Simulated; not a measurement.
# NbCd3: single points about a listed cell

Aim: see how energy, forces, stress and gap of NbCd3 answer to random distortions, further strains and shifts, swapped elements, distortions that keep the symmetry. Nothing is relaxed unless a step says so.

Program: an electronic-structure code. Level of theory: DFT PBEsol, scalar-relativistic, plane waves, PAW. These are calculated values, not measurements.

1 further run of the same task is left out (set aside as unsound or not needed).

## (1) The system as given

It takes space group Pm-3m (No. 221, cubic). Conventional cell: a = 4.215 Å, b = 4.215 Å, c = 4.215 Å, α = 90.00°, β = 90.00°, γ = 90.00°. Around Nb (site symmetry m-3m) lie 12 Cd at 2.98 Å. Cd (site symmetry 4/mmm) is surrounded by 4 Nb at 2.98 Å and 8 Cd at 2.98 Å.

As a file:

```xyz
4
Lattice="4.2150 0.0000 0.0000 0.0000 4.2150 0.0000 0.0000 0.0000 4.2150" Properties=species:S:1:pos:R:3 pbc="T T T"
Nb    0.0000    0.0000    0.0000
Cd    0.0000    2.1075    2.1075
Cd    2.1075    0.0000    2.1075
Cd    2.1075    2.1075    0.0000
```

The structure comes from the Crystallography Open Database.

## (2) Substitution of an element, cell strained: Nb → Mo, first probe

Against the listed cell: Mo takes all sites of Nb, and lengths are scaled by 0.990 as a first guess of the size; strain xx, yy, zz, yz, xz, xy = -3.9, -3.9, -3.9, +0.0, +0.0, +0.0 %.

input.yaml

```yaml
crystal:
  lattice:
    - [4.0110470411, 0.0, 0.0]
    - [0.0, 4.0110470411, 0.0]
    - [0.0, 0.0, 4.0110470411]
  atoms:
    - { symbol: Mo, position: [0.0, 0.0, 0.0] }
    - { symbol: Cd, position: [0.0, 0.5, 0.5] }
    - { symbol: Cd, position: [0.5, 0.0, 0.5] }
    - { symbol: Cd, position: [0.5, 0.5, 0.0] }
basis:
  ecutwfc: 420
kpoints:
  mp_grid: { grid: [4, 4, 4] }
hamiltonian:
  xc: pbesol
scf:
  occupations: { method: gaussian, width: 0.1 }
output:
  forces: true
  stress: true
  eigenvalues: true
```

Command:

```
$ dft run input.yaml --threads 1 --pin off --max-ram 1331MiB --backend cpu --events-out ev --progress --plain --runs-dir out
```

Standard output, shortened:

```text
[...]
SCF converged after 7 iterations
Free energy (F): -29447.987308 eV
[...]
E sigma→0 (E₀):  -29447.981990 eV
Entropy (-TS):   -0.010636 eV (-2.659 meV/atom)
Fermi energy:    20.264491 eV
[...]
--- Forces (eV/Å), atoms counted from 1 ---
  atom   1  Mo     0.00000000    -0.00000000    -0.00000000
  atom   2  Cd     0.00000000     0.00000000    -0.00000000
  atom   3  Cd    -0.00000000    -0.00000000    -0.00000000
  atom   4  Cd     0.00000000    -0.00000000     0.00000000
[...]
--- Stress (GPa, compression-positive) ---
       19.061894       0.000000      -0.000000
        0.000000      19.061894       0.000000
        0.000000       0.000000      19.061894
  P = ⅓ Tr σ = 19.0619 GPa (190.619 kbar)
--- Band table (eV; the first three rows and the last of 10) ---
[...]
```

Wall time 1.1 s (1 thread of an x86-64 CPU, shared host); peak memory 0.36 GiB.

## (3) Substitution of an element, cell strained: Nb → Mo

input.yaml: that of step 2 with these lines changed.

```diff
@@ -13,3 +13,3 @@
 kpoints:
-  mp_grid: { grid: [4, 4, 4] }
+  mp_grid: { grid: [10, 10, 10] }
 hamiltonian:
```

Command:

```
$ dft run input.yaml --threads 1 --pin off --max-ram 1331MiB --backend cpu --events-out ev --progress --plain --runs-dir out
```

Standard output, shortened:

```text
Warning: RAYON_NUM_THREADS=1 ignored (pool sized by the plan → 1); use --threads N
[...]
Pseudopotentials: kind: paw
Pseudopotential: Mo, paw, valence charge 14, recommended cutoff 420 eV (normal), Mo.paw
Pseudopotential: Cd, paw, valence charge 20, recommended cutoff 420 eV (normal), Cd.paw
Functional definition: PBEsol
[...]
Crystal: 4 atoms, lattice volume = 64.532 Å³
Basis set: ecut = 420 eV, 1237 PW (Γ), exchange–correlation on 54×54×54 points (8 copies of the dense FFT grid, shifted against one another)
Bands: 45, of which v1, the nominal top of the filled ones, is band 37 counted from 1 (36 counted from 0)
Symmetry: 48 space group operations
Space group: Pm-3m (ITA 221), of the structure as read, at distance tolerance 4.0e-5 Å
k-points: 56 of 1000
[...]
SCF iter   1: F=—  HF=-29448.054960 eV  |F-HF|=—  |Δ(HF+E_count)|=         —  Δρ=1.20e-2  dr2=2.01e-1  ethr=1.77e-3  ⟨swp⟩=6.0  Hψ=8420  notcnv=0  defer=30
[...]
SCF iter   7: F=-29448.017851 eV  HF=-29448.017851 eV  |F-HF|=4.69e-8  |Δ(HF+E_count)|=   6.97e-8  Δρ=1.05e-5  dr2=8.57e-8  ethr=1.35e-10  ⟨swp⟩=8.9  Hψ=10537  notcnv=0
[...]
SCF converged after 7 iterations
Free energy (F): -29448.017851 eV
[...]
E sigma→0 (E₀):  -29448.014534 eV
Entropy (-TS):   -0.006633 eV (-1.658 meV/atom)
Fermi energy:    20.378433 eV
[...]
--- Forces (eV/Å), atoms counted from 1 ---
  atom   1  Mo     0.00000000     0.00000000    -0.00000000
  atom   2  Cd     0.00000000    -0.00000000     0.00000000
  atom   3  Cd     0.00000000    -0.00000000    -0.00000000
  atom   4  Cd     0.00000000    -0.00000000    -0.00000000
[...]
--- Stress (GPa, compression-positive) ---
       19.056987      -0.000000       0.000000
       -0.000000      19.056987       0.000000
        0.000000      -0.000000      19.056987
  P = ⅓ Tr σ = 19.0570 GPa (190.570 kbar)
--- Band table (eV; the first three rows and the last of 56) ---
[...]
```

It took 3.5 s on 1 thread of an x86-64 CPU, shared host; peak memory 0.44 GiB.

## (4) A distortion of lower symmetry

Against the listed cell: strain xx, yy, zz, yz, xz, xy = +3.0, +3.0, +2.1, +1.0, -1.0, -0.3 %.

input.yaml

```yaml
crystal:
  lattice:
    - [4.3409442, -0.01251855, -0.04215]
    - [-0.01251855, 4.3409442, 0.04215]
    - [-0.04215, 0.04215, 4.30203975]
  atoms:
    - { symbol: Nb, position: [0.0, 0.0, 0.0] }
    - { symbol: Cd, position: [0.0, 0.5, 0.5] }
    - { symbol: Cd, position: [0.5, 0.0, 0.5] }
    - { symbol: Cd, position: [0.5, 0.5, 0.0] }
basis:
  ecutwfc: 420
kpoints:
  mp_grid: { grid: [8, 8, 8] }
hamiltonian:
  xc: pbesol
scf:
  occupations: { method: gaussian, width: 0.1 }
output:
  forces: true
  stress: true
  eigenvalues: true
```

Command:

```
$ dft run input.yaml --threads 1 --pin off --max-ram 1331MiB --backend cpu --events-out ev --progress --plain --runs-dir out
```

Standard output, shortened:

```text
Warning: RAYON_NUM_THREADS=1 ignored (pool sized by the plan → 1); use --threads N
[...]
Pseudopotentials: kind: paw
Pseudopotential: Nb, paw, valence charge 13, recommended cutoff 420 eV (normal), Nb.paw
Pseudopotential: Cd, paw, valence charge 20, recommended cutoff 420 eV (normal), Cd.paw
Functional definition: PBEsol
[...]
Crystal: 4 atoms, lattice volume = 81.051 Å³
Basis set: ecut = 420 eV, 1587 PW (Γ), exchange–correlation on 60×60×60 points (8 copies of the dense FFT grid, shifted against one another)
Bands: 44, of which v1, the nominal top of the filled ones, is band 37 counted from 1 (36 counted from 0)
Symmetry: 4 space group operations
Space group: C2/m (ITA 12), of the structure as read, at distance tolerance 4.3e-5 Å
k-points: 150 of 512
[...]
SCF iter   1: F=—  HF=-29047.147375 eV  |F-HF|=—  |Δ(HF+E_count)|=         —  Δρ=8.26e-3  dr2=9.40e-2  ethr=1.77e-3  ⟨swp⟩=6.2  Hψ=22242  notcnv=0
[...]
SCF iter   7: F=-29047.128729 eV  HF=-29047.128729 eV  |F-HF|=1.96e-8  |Δ(HF+E_count)|=   3.72e-7  Δρ=9.51e-6  dr2=5.25e-8  ethr=1.37e-10  ⟨swp⟩=7.2  Hψ=26682  notcnv=0
[...]
SCF converged after 7 iterations
Free energy (F): -29047.128729 eV
[...]
E sigma→0 (E₀):  -29047.123095 eV
Entropy (-TS):   -0.011269 eV (-2.817 meV/atom)
Fermi energy:    15.197763 eV
[...]
--- Forces (eV/Å), atoms counted from 1 ---
  atom   1  Nb     0.00000000     0.00000000     0.00000000
  atom   2  Cd     0.00000000     0.00000000     0.00000000
  atom   3  Cd     0.00000000    -0.00000000     0.00000000
  atom   4  Cd     0.00000000     0.00000000     0.00000000
[...]
--- Stress (GPa, compression-positive) ---
       -6.414512       0.319415       1.099845
        0.319415      -6.414512      -1.099845
        1.099845      -1.099845      -5.912621
  P = ⅓ Tr σ = -6.2472 GPa (-62.472 kbar)
--- Band table (eV; the first three rows and the last of 150) ---
[...]
```

It took 10 s on 1 thread of an x86-64 CPU, shared host; peak memory 0.64 GiB.

## (5) A random distortion, cell strained

Against the listed cell: strain xx, yy, zz, yz, xz, xy = +4.7, +3.4, +3.7, +0.4, +1.0, +0.9 %; atoms moved by 0.15 Å root mean square, at most 0.19 Å.

input.yaml

```yaml
crystal:
  lattice:
    - [4.4147067, 0.0390309, 0.04215]
    - [0.0390309, 4.35759345, 0.01884105]
    - [0.04215, 0.01884105, 4.3713765]
  atoms:
    - { symbol: Nb, position: [0.019717675, -0.0032882562, 0.0066429419] }
    - { symbol: Cd, position: [0.0081209964, 0.5248730724, 0.5292835113] }
    - { symbol: Cd, position: [0.511881376, -0.0003819692, 0.4705005931] }
    - { symbol: Cd, position: [0.4602799526, 0.478797153, -0.0064270463] }
basis:
  ecutwfc: 420
kpoints:
  mp_grid: { grid: [8, 8, 8] }
hamiltonian:
  xc: pbesol
scf:
  occupations: { method: gaussian, width: 0.1 }
output:
  forces: true
  stress: true
  eigenvalues: true
```

Command:

```
$ dft run input.yaml --threads 1 --pin off --max-ram 1331MiB --backend cpu --events-out ev --progress --plain --runs-dir out
```

Standard output, shortened:

```text
Warning: RAYON_NUM_THREADS=1 ignored (pool sized by the plan → 1); use --threads N
[...]
Pseudopotentials: kind: paw
Pseudopotential: Nb, paw, valence charge 13, recommended cutoff 420 eV (normal), Nb.paw
Pseudopotential: Cd, paw, valence charge 20, recommended cutoff 420 eV (normal), Cd.paw
Functional definition: PBEsol
[...]
Crystal: 4 atoms, lattice volume = 84.078 Å³
Basis set: ecut = 420 eV, 1647 PW (Γ), exchange–correlation on 60×60×60 points (8 copies of the dense FFT grid, shifted against one another)
Bands: 44, of which v1, the nominal top of the filled ones, is band 37 counted from 1 (36 counted from 0)
Symmetry: 1 space group operations
Space group: P1 (ITA 1), of the structure as read, at distance tolerance 4.4e-5 Å
k-points: 260 of 512 (time reversal used)
[...]
SCF iter   1: F=—  HF=-29046.815178 eV  |F-HF|=—  |Δ(HF+E_count)|=         —  Δρ=7.85e-3  dr2=8.91e-2  ethr=1.77e-3  ⟨swp⟩=6.1  Hψ=38767  notcnv=0
[...]
SCF iter   7: F=-29046.797931 eV  HF=-29046.797931 eV  |F-HF|=3.47e-8  |Δ(HF+E_count)|=   3.11e-7  Δρ=9.99e-6  dr2=7.12e-8  ethr=1.37e-10  ⟨swp⟩=7.2  Hψ=48630  notcnv=0
[...]
SCF converged after 7 iterations
Free energy (F): -29046.797931 eV
[...]
E sigma→0 (E₀):  -29046.792048 eV
Entropy (-TS):   -0.011766 eV (-2.941 meV/atom)
Fermi energy:    14.531891 eV
[...]
--- Forces (eV/Å), atoms counted from 1 ---
  atom   1  Nb    -0.71824708     0.14765801    -0.14018294
  atom   2  Cd    -0.28431062    -0.36218212    -0.37744764
  atom   3  Cd     0.11831514    -0.01139634     0.41001812
  atom   4  Cd     0.88425611     0.22591670     0.10762284
[...]
--- Stress (GPa, compression-positive) ---
       -7.514706      -0.428305      -0.104108
       -0.428305      -6.801697      -0.384921
       -0.104108      -0.384921      -7.345972
  P = ⅓ Tr σ = -7.2208 GPa (-72.208 kbar)
--- Band table (eV; the first three rows and the last of 260) ---
[...]
```

Run time: 30 s. Hardware: 1 thread of an x86-64 CPU, shared host; peak memory 0.86 GiB.

Sizes of the forces (eV/Å): Nb1 0.75, Cd2 0.60, Cd3 0.43, Cd4 0.92.

## (6) A distortion that keeps the symmetry

Against the listed cell: strain xx, yy, zz, yz, xz, xy = -0.5, -0.5, -0.5, +0.0, +0.0, +0.0 %.

input.yaml

```yaml
crystal:
  lattice:
    - [4.1957796, 0.0, 0.0]
    - [0.0, 4.1957796, 0.0]
    - [0.0, 0.0, 4.1957796]
  atoms:
    - { symbol: Nb, position: [0.0, 0.0, 0.0] }
    - { symbol: Cd, position: [0.0, 0.5, 0.5] }
    - { symbol: Cd, position: [0.5, 0.0, 0.5] }
    - { symbol: Cd, position: [0.5, 0.5, 0.0] }
basis:
  ecutwfc: 420
kpoints:
  mp_grid: { grid: [10, 10, 10] }
hamiltonian:
  xc: pbesol
scf:
  occupations: { method: gaussian, width: 0.1 }
output:
  forces: true
  stress: true
  eigenvalues: true
```

Command:

```
$ dft run input.yaml --threads 1 --pin off --max-ram 1331MiB --backend cpu --events-out ev --progress --plain --runs-dir out
```

Standard output, shortened:

```text
Warning: RAYON_NUM_THREADS=1 ignored (pool sized by the plan → 1); use --threads N
[...]
Pseudopotentials: kind: paw
Pseudopotential: Nb, paw, valence charge 13, recommended cutoff 420 eV (normal), Nb.paw
Pseudopotential: Cd, paw, valence charge 20, recommended cutoff 420 eV (normal), Cd.paw
Functional definition: PBEsol
[...]
Crystal: 4 atoms, lattice volume = 73.865 Å³
Basis set: ecut = 420 eV, 1419 PW (Γ), exchange–correlation on 60×60×60 points (8 copies of the dense FFT grid, shifted against one another)
Bands: 44, of which v1, the nominal top of the filled ones, is band 37 counted from 1 (36 counted from 0)
Symmetry: 48 space group operations
Space group: Pm-3m (ITA 221), of the structure as read, at distance tolerance 4.2e-5 Å
k-points: 56 of 1000
[...]
SCF iter   1: F=—  HF=-29047.257166 eV  |F-HF|=—  |Δ(HF+E_count)|=         —  Δρ=8.72e-3  dr2=8.53e-2  ethr=1.77e-3  ⟨swp⟩=6.2  Hψ=8311  notcnv=0
[...]
SCF iter   7: F=-29047.238113 eV  HF=-29047.238113 eV  |F-HF|=3.19e-9  |Δ(HF+E_count)|=   1.95e-7  Δρ=7.98e-6  dr2=2.56e-8  ethr=1.37e-10  ⟨swp⟩=7.1  Hψ=10288  notcnv=0
[...]
SCF converged after 7 iterations
Free energy (F): -29047.238113 eV
[...]
E sigma→0 (E₀):  -29047.234587 eV
Entropy (-TS):   -0.007052 eV (-1.763 meV/atom)
Fermi energy:    17.052751 eV
[...]
--- Forces (eV/Å), atoms counted from 1 ---
  atom   1  Nb    -0.00000000    -0.00000000     0.00000000
  atom   2  Cd     0.00000000     0.00000000    -0.00000000
  atom   3  Cd     0.00000000    -0.00000000    -0.00000000
  atom   4  Cd     0.00000000    -0.00000000    -0.00000000
[...]
--- Stress (GPa, compression-positive) ---
        2.996389       0.000000       0.000000
        0.000000       2.996389       0.000000
        0.000000       0.000000       2.996389
  P = ⅓ Tr σ = 2.9964 GPa (29.964 kbar)
--- Band table (eV; the first three rows and the last of 56) ---
[...]
```

It took 3.8 s on 1 thread of an x86-64 CPU, shared host; peak memory 0.46 GiB.

## (7) Summary of results

| step | case | energy (meV/atom) | pressure (GPa) | largest force (eV/Å) | gap on the mesh (eV) |
| --- | --- | --- | --- | --- | --- |
| 3 | substitution of an element, cell strained: Nb → Mo | n/a | 19.1 | 0.00 | 0.00 |
| 4 | a distortion of lower symmetry | +0.0 | -6.2 | 0.00 | 0.00 |
| 5 | a random distortion, cell strained | +82.8 | -7.2 | 0.92 | 0.00 |
| 6 | a distortion that keeps the symmetry | -27.9* | 3.0 | 0.00 | 0.00 |

Energies are counted from step 4, with the smearing taken to zero; a star marks another k mesh, which can shift energies by itself, so starred rows don't rank against the others. Other atoms or functionals have another zero of energy (n/a). A gap of 0.00 means none on the mesh at this level.

What this shows: Among the distorted cells of the listed formula and level the largest force, 0.92 eV/Å, acts on Cd4 in step 5. The distorted cells of the listed formula and level show no gap on the mesh.
